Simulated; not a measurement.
# La2Al3Sn (Pmm2): the equilibrium volume, part 2 of 2

Aim: the volume at which the pressure of La2Al3Sn (Pmm2) vanishes.

DFT PBEsol, scalar-relativistic, plane waves, PAW.

## Step 3: Relaxing cell and atoms

Input file input.yaml:

```yaml
crystal:
  lattice:
    - [4.50366791, 0.0, 0.0]
    - [0.0, 4.50968944, 0.0]
    - [0.0, 0.0, 7.8262959]
  atoms:
    - { symbol: Al, position: [0.5, 0.0, 0.82981206] }
    - { symbol: Al, position: [0.5, 0.0, 0.15490602] }
    - { symbol: Al, position: [0.5, 0.5, 0.67741391] }
    - { symbol: La, position: [0.0, 0.5, 0.99761892] }
    - { symbol: La, position: [0.0, 0.0, 0.50366974] }
    - { symbol: Sn, position: [0.5, 0.5, 0.33657934] }
basis:
  ecutwfc: 420
kpoints:
  mp_grid: { grid: [8, 8, 4] }
hamiltonian:
  xc: pbesol
scf:
  occupations: { method: gaussian, width: 0.05 }
output:
  forces: true
  stress: true
  eigenvalues: true
relax:
  adjacent_minimum: "off"
  f_tol: 0.005
  max_steps: 80
  cell: { stress_tol: 0.05 }
```

Started as:

```bash
> dft run input.yaml --threads 8 --pin off --max-ram 14336MiB --backend cpu --events-out ev --progress --plain --runs-dir out
```

Output:

```text
Warning: RAYON_NUM_THREADS=8 ignored (pool sized by the plan → 8); use --threads N
Engine: dft, aarch64-unknown-linux-gnu
Pseudopotentials: kind: paw
Pseudopotential: Al, paw, valence charge 3, recommended cutoff 420 eV (normal), Al.paw
Pseudopotential: La, paw, valence charge 11, recommended cutoff 420 eV (normal), La.paw
Pseudopotential: Sn, paw, valence charge 14, recommended cutoff 420 eV (normal), Sn.paw
Functional definition: PBEsol
  exchange = pbesol_x
  correlation = pbesol_c
Crystal: 6 atoms, lattice volume = 158.953 Å³
Basis set: ecut = 420 eV, 3083 PW (Γ), exchange–correlation on 64×64×108 points (8 copies of the dense FFT grid, shifted against one another)
Bands: 29, of which v1, the nominal top of the filled ones, is band 23 counted from 1 (22 counted from 0)
Symmetry: 4 space group operations
Space group: Pmm2 (ITA 25), of the structure as read, at distance tolerance 5.4e-5 Å
k-points: 75 of 256 (time reversal used)
Non-local potential: Al, projectors of the file, l = 0: 2, l = 1: 2, l = 2: 1
Non-local potential: La, projectors of the file, l = 0: 3, l = 1: 2, l = 2: 2, l = 3: 3
Non-local potential: Sn, projectors of the file, l = 0: 2, l = 1: 2, l = 2: 2, l = 3: 2
PAW form: soft (Blöchl's): semilocal exchange-correlation on the pseudo side does not see the compensation charge
PAW frozen core: Al, regenerated for the run's functional, and the local potential with it (the file was generated under x = pbe(κ = 0.804, μ = 0.2195149727645171), c = pbe(β = 0.06672455060314922))
PAW frozen core: La, regenerated for the run's functional, and the local potential with it (the file was generated under x = pbe(κ = 0.804, μ = 0.2195149727645171), c = pbe(β = 0.06672455060314922))
PAW frozen core: Sn, regenerated for the run's functional, and the local potential with it (the file was generated under x = pbe(κ = 0.804, μ = 0.2195149727645171), c = pbe(β = 0.06672455060314922))
PAW one-centre angular grid: Al, 110 points (default); XC on 64 Gauss nodes
PAW one-centre angular grid: La, 590 points (default); XC on 64 Gauss nodes
PAW one-centre angular grid: Sn, 590 points (default); XC on 64 Gauss nodes
Initial density: superposition of atomic densities (neutral atoms: chi_scale 0, normalization atom), corrected by the library's trained network
Initial wavefunctions: pseudopotential atomic-orbital guess
Functional: x = pbesol(κ = 0.804, μ = 0.12345679012345678), c = pbesol(β = 0.046)
SCF iter   1: F=—  HF=-19849.183342 eV  |F-HF|=—  |Δ(HF+E_count)|=         —  Δρ=2.38e-3  dr2=1.86e-2  ethr=1.77e-3  ⟨swp⟩=7.2  Hψ=11294  notcnv=0
preconditioner: auto → Kerker (q_TF=auto, 2.211 Å⁻¹)  [metal: Δε(μ)=0.031 eV  Ē_g=4.430 eV  σ=0.050 eV  W_gap=0.33  n_scr=36 (ndim 8)  ℏωp=12.8 eV  f_vac=0.000  D(μ)=2.02/eV (n_scr^D=6)]
SCF iter   2: F=—  HF=-19849.178815 eV  |F-HF|=—  |Δ(HF+E_count)|=   4.53e-3  Δρ=1.56e-3  dr2=8.03e-3  ethr=4.13e-5  ⟨swp⟩=2.7  Hψ=3896  notcnv=0  defer=39
SCF iter   3: F=—  HF=-19849.176885 eV  |F-HF|=—  |Δ(HF+E_count)|=   1.93e-3  Δρ=6.02e-4  dr2=5.49e-4  ethr=1.78e-5  ⟨swp⟩=2.0  Hψ=3604  notcnv=0  defer=40
SCF iter   4: F=—  HF=-19849.176625 eV  |F-HF|=—  |Δ(HF+E_count)|=   2.60e-4  Δρ=1.83e-4  dr2=1.17e-4  ethr=1.22e-6  ⟨swp⟩=2.0  Hψ=3195  notcnv=0  defer=40
SCF iter   5: F=—  HF=-19849.176594 eV  |F-HF|=—  |Δ(HF+E_count)|=   3.17e-5  Δρ=4.93e-5  dr2=5.05e-6  ethr=2.59e-7  ⟨swp⟩=2.0  Hψ=2722  notcnv=0  defer=40
SCF iter   6: F=—  HF=-19849.176668 eV  |F-HF|=—  |Δ(HF+E_count)|=   7.44e-5  Δρ=9.43e-6  dr2=1.72e-7  ethr=1.12e-8  ⟨swp⟩=2.1  Hψ=3536  notcnv=0  defer=46
SCF iter   7: F=-19849.176668 eV  HF=-19849.176668 eV  |F-HF|=3.31e-9  |Δ(HF+E_count)|=   3.63e-8  Δρ=1.49e-6  dr2=6.25e-9  ethr=2.22e-10  ⟨swp⟩=14.5  Hψ=11745  notcnv=0
SCF 1 converged in 7 iterations: F = -19849.176668 eV  dr2 = 6.25e-9
relax step   1: F+E_penalty+E_count = -19849.17666792 eV  Δ(F+E_penalty+E_count) = +0.000e0 eV  max|allowed force component| = 2.442e-2 eV/Å  Δτ_max = 0.0000 Å  P = -2.611 GPa  Ω = 158.953 Å³  (7 SCF iters, dr2 threshold 1.00e-7 eV, accepted)
Crystal: 6 atoms, lattice volume = 148.739 Å³
Basis set: ecut = 420 eV, 2909 PW (Γ), exchange–correlation on 64×64×108 points (8 copies of the dense FFT grid, shifted against one another)
Initial density: handed on by an earlier stage of this run
Initial wavefunctions: those handed on with the density
iter 1 solved again at ethr=8.01e-5 eV; its pass at ethr=3.10e-3 eV (dr2=3.61e-2 eV) is discarded
SCF iter   1: F=—  HF=-19849.258156 eV  |F-HF|=—  |Δ(HF+E_count)|=         —  Δρ=3.01e-3  dr2=4.05e-2  ethr=8.01e-5  ⟨swp⟩=2.2  Hψ=18245  notcnv=0
preconditioner: auto → Kerker (q_TF=auto, 2.235 Å⁻¹)  [metal: Δε(μ)=0.032 eV  Ē_g=9.638 eV  σ=0.050 eV  W_gap=0.34  n_scr=36 (ndim 8)  ℏωp=17.0 eV  f_vac=0.000  D(μ)=1.55/eV (n_scr^D=2)]
SCF iter   2: F=—  HF=-19849.249754 eV  |F-HF|=—  |Δ(HF+E_count)|=   8.40e-3  Δρ=1.87e-3  dr2=1.57e-2  ethr=8.01e-5  ⟨swp⟩=3.1  Hψ=2769  notcnv=0
SCF iter   3: F=—  HF=-19849.245270 eV  |F-HF|=—  |Δ(HF+E_count)|=   4.48e-3  Δρ=2.67e-4  dr2=1.08e-4  ethr=3.48e-5  ⟨swp⟩=2.1  Hψ=3023  notcnv=0
SCF iter   4: F=—  HF=-19849.245308 eV  |F-HF|=—  |Δ(HF+E_count)|=   3.72e-5  Δρ=1.08e-4  dr2=2.27e-5  ethr=2.40e-7  ⟨swp⟩=2.1  Hψ=3709  notcnv=0
SCF iter   5: F=—  HF=-19849.245302 eV  |F-HF|=—  |Δ(HF+E_count)|=   5.35e-6  Δρ=2.24e-5  dr2=2.00e-6  ethr=5.05e-8  ⟨swp⟩=2.4  Hψ=3546  notcnv=0
SCF iter   6: F=-19849.245302 eV  HF=-19849.245302 eV  |F-HF|=9.91e-8  |Δ(HF+E_count)|=   5.66e-7  Δρ=6.60e-6  dr2=1.66e-7  ethr=1.33e-9  ⟨swp⟩=11.2  Hψ=13185  notcnv=0
the search or the solves at the SCF's close seem to have found levels that the self-consistency loop had missed (the run counts 1). By its estimate they hold under 1e-12 electrons; where the run keeps them, the occupations were computed again with them
SCF 2 converged in 6 iterations: F = -19849.245302 eV  dr2 = 1.66e-7
relax step   2: F+E_penalty+E_count = -19849.24530156 eV  Δ(F+E_penalty+E_count) = -6.863e-2 eV  max|allowed force component| = 3.065e-2 eV/Å  Δτ_max = 0.0113 Å  P = +1.223 GPa  Ω = 148.739 Å³  energy of the carried Pulay correction = +1.468e-3 eV  (6 SCF iters, dr2 threshold 6.00e-7 eV, accepted)
Crystal: 6 atoms, lattice volume = 151.457 Å³
Basis set: ecut = 420 eV, 2983 PW (Γ), exchange–correlation on 64×64×108 points (8 copies of the dense FFT grid, shifted against one another)
iter 1 solved again at ethr=3.90e-6 eV; its pass at ethr=3.10e-3 eV (dr2=1.75e-3 eV) is discarded
SCF iter   1: F=—  HF=-19849.255108 eV  |F-HF|=—  |Δ(HF+E_count)|=         —  Δρ=7.10e-4  dr2=1.97e-3  ethr=3.90e-6  ⟨swp⟩=2.5  Hψ=17912  notcnv=0
preconditioner: auto → Resta (q_TF=auto, 2.229 Å⁻¹)  ε∞=4.1  [insulator: Δε(μ)=0.062 eV  Ē_g=9.617 eV  σ=0.050 eV  W_gap=0.60  n_scr=36 (ndim 8)  ℏωp=16.8 eV  f_vac=0.000  D(μ)=1.45/eV (n_scr^D=2)  ε∞_Penn≈4.1]
SCF iter   2: F=—  HF=-19849.254546 eV  |F-HF|=—  |Δ(HF+E_count)|=   5.61e-4  Δρ=3.55e-4  dr2=3.00e-4  ethr=3.90e-6  ⟨swp⟩=2.1  Hψ=2992  notcnv=0
SCF iter   3: F=—  HF=-19849.254487 eV  |F-HF|=—  |Δ(HF+E_count)|=   5.94e-5  Δρ=1.41e-4  dr2=8.61e-5  ethr=6.66e-7  ⟨swp⟩=2.0  Hψ=2895  notcnv=0
SCF iter   4: F=—  HF=-19849.254470 eV  |F-HF|=—  |Δ(HF+E_count)|=   1.73e-5  Δρ=4.54e-5  dr2=1.13e-5  ethr=1.91e-7  ⟨swp⟩=2.0  Hψ=2671  notcnv=0
SCF iter   5: F=-19849.254468 eV  HF=-19849.254468 eV  |F-HF|=2.83e-7  |Δ(HF+E_count)|=   1.61e-6  Δρ=1.62e-5  dr2=5.55e-7  ethr=1.33e-9  ⟨swp⟩=8.1  Hψ=13717  notcnv=0
SCF 3 converged in 5 iterations: F = -19849.254468 eV  dr2 = 5.55e-7
relax step   3: F+E_penalty+E_count = -19849.25446782 eV  Δ(F+E_penalty+E_count) = -9.166e-3 eV  max|allowed force component| = 1.741e-2 eV/Å  Δτ_max = 0.0048 Å  P = -0.058 GPa  Ω = 151.457 Å³  energy of the carried Pulay correction = +1.068e-3 eV  (5 SCF iters, dr2 threshold 6.00e-7 eV, accepted)
Crystal: 6 atoms, lattice volume = 151.335 Å³
Basis set: ecut = 420 eV, 2977 PW (Γ), exchange–correlation on 64×64×108 points (8 copies of the dense FFT grid, shifted against one another)
iter 1 solved again at ethr=1.41e-7 eV; its pass at ethr=3.10e-3 eV (dr2=6.36e-5 eV) is discarded
SCF iter   1: F=—  HF=-19849.254506 eV  |F-HF|=—  |Δ(HF+E_count)|=         —  Δρ=8.31e-5  dr2=6.87e-5  ethr=1.41e-7  ⟨swp⟩=3.4  Hψ=16103  notcnv=0
preconditioner: auto → Resta (q_TF=auto, 2.229 Å⁻¹)  ε∞=4.1  [insulator: Δε(μ)=0.056 eV  Ē_g=9.619 eV  σ=0.050 eV  W_gap=0.55  n_scr=36 (ndim 8)  ℏωp=16.8 eV  f_vac=0.000  D(μ)=1.46/eV (n_scr^D=2)  ε∞_Penn≈4.1]
SCF iter   2: F=—  HF=-19849.254542 eV  |F-HF|=—  |Δ(HF+E_count)|=   3.57e-5  Δρ=3.06e-5  dr2=1.60e-6  ethr=1.41e-7  ⟨swp⟩=2.0  Hψ=2648  notcnv=0
SCF iter   3: F=—  HF=-19849.254540 eV  |F-HF|=—  |Δ(HF+E_count)|=   1.98e-6  Δρ=1.45e-5  dr2=3.72e-7  ethr=3.56e-9  ⟨swp⟩=2.6  Hψ=3741  notcnv=0
SCF iter   4: F=—  HF=-19849.254540 eV  |F-HF|=—  |Δ(HF+E_count)|=   1.21e-7  Δρ=3.10e-6  dr2=1.17e-7  ethr=8.27e-10  ⟨swp⟩=2.2  Hψ=3321  notcnv=0
SCF iter   5: F=-19849.254540 eV  HF=-19849.254540 eV  |F-HF|=3.66e-9  |Δ(HF+E_count)|=   1.36e-8  Δρ=1.19e-6  dr2=5.29e-9  ethr=4.21e-11  ⟨swp⟩=5.4  Hψ=10137  notcnv=0
SCF 4 converged in 5 iterations: F = -19849.254540 eV  dr2 = 5.29e-9
relax step   4: F+E_penalty+E_count = -19849.25453979 eV  Δ(F+E_penalty+E_count) = -7.198e-5 eV  max|allowed force component| = 2.149e-3 eV/Å  Δτ_max = 0.0014 Å  P = -0.001 GPa  Ω = 151.335 Å³  energy of the carried Pulay correction = +1.086e-3 eV  (5 SCF iters, dr2 threshold 1.90e-8 eV, accepted)
Basis set: ecut = 420 eV, 2977 PW (Γ), exchange–correlation on 60×64×108 points (8 copies of the dense FFT grid, shifted against one another)
Initial wavefunctions: pseudopotential atomic-orbital guess (no wavefunctions were taken with the density)
iter 1 solved again at ethr=4.31e-7 eV; its pass at ethr=3.10e-3 eV (dr2=1.94e-4 eV) is discarded
SCF iter   1: F=—  HF=-19849.253648 eV  |F-HF|=—  |Δ(HF+E_count)|=         —  Δρ=2.83e-5  dr2=1.69e-7  ethr=4.31e-7  ⟨swp⟩=3.8  Hψ=18266  notcnv=0
eigensolver tolerance schedule: the retry pair's looser diagonalisation over-reported the residual by 1147.55 of it (diagonalisation noise at 0.19 of the residual, at the tolerance the schedule requests for it); recorded, not acted on — ethr = c·dr2/N_el stays at c = 1.0e-1
preconditioner: auto → Resta (q_TF=auto, 2.229 Å⁻¹)  ε∞=4.1  [insulator: Δε(μ)=0.057 eV  Ē_g=9.619 eV  σ=0.050 eV  W_gap=0.56  n_scr=36 (ndim 8)  ℏωp=16.8 eV  f_vac=0.000  D(μ)=1.46/eV (n_scr^D=2)  ε∞_Penn≈4.1]
SCF iter   2: F=—  HF=-19849.253699 eV  |F-HF|=—  |Δ(HF+E_count)|=   5.12e-5  Δρ=1.43e-5  dr2=4.41e-8  ethr=3.75e-10  ⟨swp⟩=2.5  Hψ=4063  notcnv=0
SCF iter   3: F=—  HF=-19849.253699 eV  |F-HF|=—  |Δ(HF+E_count)|=   1.24e-7  Δρ=3.25e-6  dr2=1.16e-8  ethr=9.80e-11  ⟨swp⟩=2.0  Hψ=2889  notcnv=0
SCF iter   4: F=—  HF=-19849.253699 eV  |F-HF|=—  |Δ(HF+E_count)|=   4.93e-9  Δρ=8.34e-7  dr2=3.29e-9  ethr=2.58e-11  ⟨swp⟩=2.0  Hψ=2703  notcnv=0
SCF iter   5: F=—  HF=-19849.253699 eV  |F-HF|=—  |Δ(HF+E_count)|=  1.93e-10  Δρ=2.19e-7  dr2=7.45e-11  ethr=7.32e-12  ⟨swp⟩=2.0  Hψ=2495  notcnv=0
SCF iter   6: F=-19849.253699 eV  HF=-19849.253699 eV  |F-HF|=0.00e0  |Δ(HF+E_count)|=  1.09e-11  Δρ=4.14e-8  dr2=3.55e-12  ethr=1.00e-12  ⟨swp⟩=7.7  Hψ=9037  notcnv=0
SCF 5 converged in 6 iterations: F = -19849.253699 eV  dr2 = 3.55e-12
relax step   5: F+E_penalty+E_count = -19849.25369949 eV  Δ(F+E_penalty+E_count) = +8.403e-4 eV  max|allowed force component| = 2.080e-3 eV/Å  Δτ_max = 0.0000 Å  P = -0.008 GPa  Ω = 151.335 Å³  stress off target by 1.65e-2 GPa  SCF on the basis re-selected at this cell (its energy is not comparable with the rows above)  (6 SCF iters)
basis re-selected at this cell: Δ(F+E_penalty+E_count) = +8.403e-4 eV, ΔP = -0.008 GPa vs the last step (what re-selecting the basis moved, of the pressure what is left beyond the Pulay correction that the steps carried, after the strain that the cell walked since its last selection, with what the two solves' SCF thresholds leave and, on support functions, any second-order correction that the steps lacked; it is no measure of the basis error at this ecutwfc). The dense FFT grid was sized anew with the basis: this SCF ran on 30×32×54 points, the steps before it on 32×32×54, so part of this shift can come from that change (see relax.cell in the input reference). This SCF's stress stands 1.65e-2 GPa from its target on what of the cell is left free (relax.cell.stress_tol is 5.00e-2 GPa) and its largest allowed force component is 2.08e-3 eV/Å (relax.f_tol is 5.00e-3 eV/Å): within both
SCF converged after 6 iterations
Free energy (F): -19849.253699 eV
Harris-Foulkes:  -19849.253699 eV  (|F-HF|=0.00e0)
Internal energy: -19849.251871 eV  (E = F + TS)
E sigma→0 (E₀):  -19849.252785 eV
Entropy (-TS):   -0.001829 eV (-0.305 meV/atom)
Fermi energy:    9.328514 eV
--- Per-component energies (eV) ---
  E_band       = -171.508336
  E_kinetic    = 639.979397
  E_local      = -2078.496940  (includes V_loc(G=0)·N_el)
  E_nonlocal   = 194.547521
  E_hartree    = 1024.847807
  E_xc         = -773.324255
  E_vxc        = -478.028534  (∫ρ·V_xc dr)
  E_paw        = -16088.782124  (= ΣΔE_a)
  E_vpaw       = -499.205358  (= ΣTr[D̂ρ^β])
  E_aug_tail   = -0.000009  (compensation charges beyond the density's cutoff)
  E_ewald      = -2768.704544
  E_core_change = 0.681276  (= ΣΔE_core)
  E_smearing   = -0.001829  (= −TS)
  E_closure    = -0.000000  (closes the sum)
  Σ components = -19849.253699   (vs F -19849.253699, Δ=0.00e0)
--- Forces (eV/Å), atoms counted from 1 ---
  atom   1  Al     0.00000000    -0.00000000     0.00033089
  atom   2  Al    -0.00000000     0.00000000     0.00162044
  atom   3  Al    -0.00000000     0.00000000    -0.00207996
  atom   4  La     0.00000000    -0.00000000    -0.00142439
  atom   5  La     0.00000000     0.00000000     0.00055651
  atom   6  Sn     0.00000000    -0.00000000     0.00099832
  max |Σ_I F_I| component: 1.82e-6 eV/Å
--- Stress (GPa, compression-positive) ---
       -0.016477       0.000000       0.000000
        0.000000      -0.002019       0.000000
        0.000000       0.000000      -0.006825
  P = ⅓ Tr σ = -0.0084 GPa (-0.084 kbar)
--- Band table (eV; the first three rows and the last of 75) ---
  k-point 0: bands = ["-23.1174", "-23.0300", "-11.6463", "-11.6456", "-11.5641", "-11.5587", "-11.5567", "-6.9578", "-6.7965", "-6.7634", "-6.6954", "-6.6600", "-6.6207", "0.4212", "3.1993", "3.8280", "7.7153", "7.9515", "8.2680", "8.3118", "8.4680", "8.8380", "9.4142", "9.8064", "10.8272", "10.8909", "10.8968", "11.1668", "11.3571"]
  k-point 1: bands = ["-23.1170", "-23.0304", "-11.6463", "-11.6456", "-11.5641", "-11.5587", "-11.5567", "-6.9172", "-6.7933", "-6.7595", "-6.7053", "-6.6987", "-6.6248", "0.5333", "2.5616", "4.6754", "7.1610", "7.7267", "8.3328", "8.3915", "8.5254", "8.9002", "9.2846", "10.4230", "10.8742", "10.9173", "10.9204", "10.9561", "11.2768"]
  k-point 2: bands = ["-23.1167", "-23.0307", "-11.6464", "-11.6456", "-11.5641", "-11.5587", "-11.5567", "-6.8315", "-6.7958", "-6.7898", "-6.7553", "-6.7023", "-6.6293", "0.6749", "2.1671", "5.7819", "5.9935", "7.7382", "8.3541", "8.6047", "8.7761", "8.7957", "9.1382", "10.4389", "10.5991", "11.0416", "11.0832", "11.0888", "11.1813"]
  k-point 74: bands = ["-23.0963", "-23.0104", "-11.6509", "-11.6362", "-11.5696", "-11.5657", "-11.5392", "-7.0314", "-6.9576", "-6.9297", "-6.8336", "-6.6778", "-6.6739", "1.5717", "3.2294", "4.7980", "5.2362", "6.8500", "7.2064", "7.3300", "7.8845", "8.5628", "8.9160", "10.4651", "10.6827", "11.3467", "11.4053", "11.4149", "11.4433"]
--- Relaxed structure (4 steps of the walk, 4 accepted, 1 SCFs on fresh bases) ---
  F+E_penalty+E_count = -19849.25369949 eV   max|allowed force component| = 2.080e-3 eV/Å   (the final SCF, on the basis selected at the relaxed cell)
  cell:  # Å, volume = 151.3348 Å³
    - [4.332318507250808, 1.0814918503983786e-18, 1.1004985437403147e-17]
    - [1.0829378352605104e-18, 4.490180966274622, -3.206717464677034e-33]
    - [1.912402826528743e-17, -5.565066082745659e-33, 7.77955224613831]
  atoms:
    - { symbol: Al, position: [0.49999999999999994, 9.036751216557627e-35, 0.8297466768414016] }
    - { symbol: Al, position: [0.49999999999999994, -2.3711847988140497e-35, 0.15555277557317163] }
    - { symbol: Al, position: [0.49999999999999994, 0.5, 0.677304706152439] }
    - { symbol: La, position: [-6.72710802086381e-20, 0.5, 0.9983162819744251] }
    - { symbol: La, position: [1.0701954838749687e-19, -5.961113841223883e-35, 0.5025603277037487] }
    - { symbol: Sn, position: [0.49999999999999994, 0.5, 0.33651922175481414] }
```

Wall time 38 s (8 threads of Arm Neoverse V1, shared host); peak memory 0.76 GiB.

Step by step:

```tsv
step	energy from step 1 (meV/atom)	largest force component (eV/Å)	pressure (GPa)	volume (Å³/atom)
1	0.0	0.024	-2.61	26.492
2	-11.4	0.031	1.22	24.790
3	-13.0	0.017	-0.06	25.243
4	-13.0	0.002	0.00	25.222
5	-12.8	0.002	-0.01	25.222
```

Step 1 is the start. Step 5 repeats the geometry before it on a plane-wave basis chosen anew for the final cell, which shifts the energy by +0.1 meV/atom. The run keeps the 4 symmetry operations that it found, so it can't reach a distortion that breaks them.

In short: volume 25.222 Å³/atom, pressure -0.01 GPa, no gap.

## Step 4: The cell, before and after

How the cell compares, before and after:

| cell as typed | before | after | change |
| --- | --- | --- | --- |
| a (Å) | 4.504 | 4.332 | -3.8 % |
| b (Å) | 4.510 | 4.490 | -0.4 % |
| c (Å) | 7.826 | 7.780 | -0.6 % |
| volume (Å³/atom) | 26.492 | 25.222 | -4.8 % |
| shortest distance (Å) | 2.544 | 2.535 | -0.4 % |
| space group | Pmm2 | Pmm2 | same |

## Step 5: Summary of results

The summary covers parts 1 to 2. Changes of volume or cell count from the first structure of part 1.

| quantity | value |
| --- | --- |
| volume | 25.222 Å³/atom |
| pressure | -0.01 GPa |
| conventional cell | a = 4.332 Å, b = 4.490 Å, c = 7.780 Å, α = 90.00°, β = 90.00°, γ = 90.00° |
| gap on the mesh | none (metal) |

What this shows: From the first run shown, the volume went from 26.49 to 25.22 Å³/atom (-4.8 %) in 2 runs, where the pressure is zero within 0.01 GPa. Spin–orbit coupling is left out, though the cell holds La; it can open a gap where p bands cross.
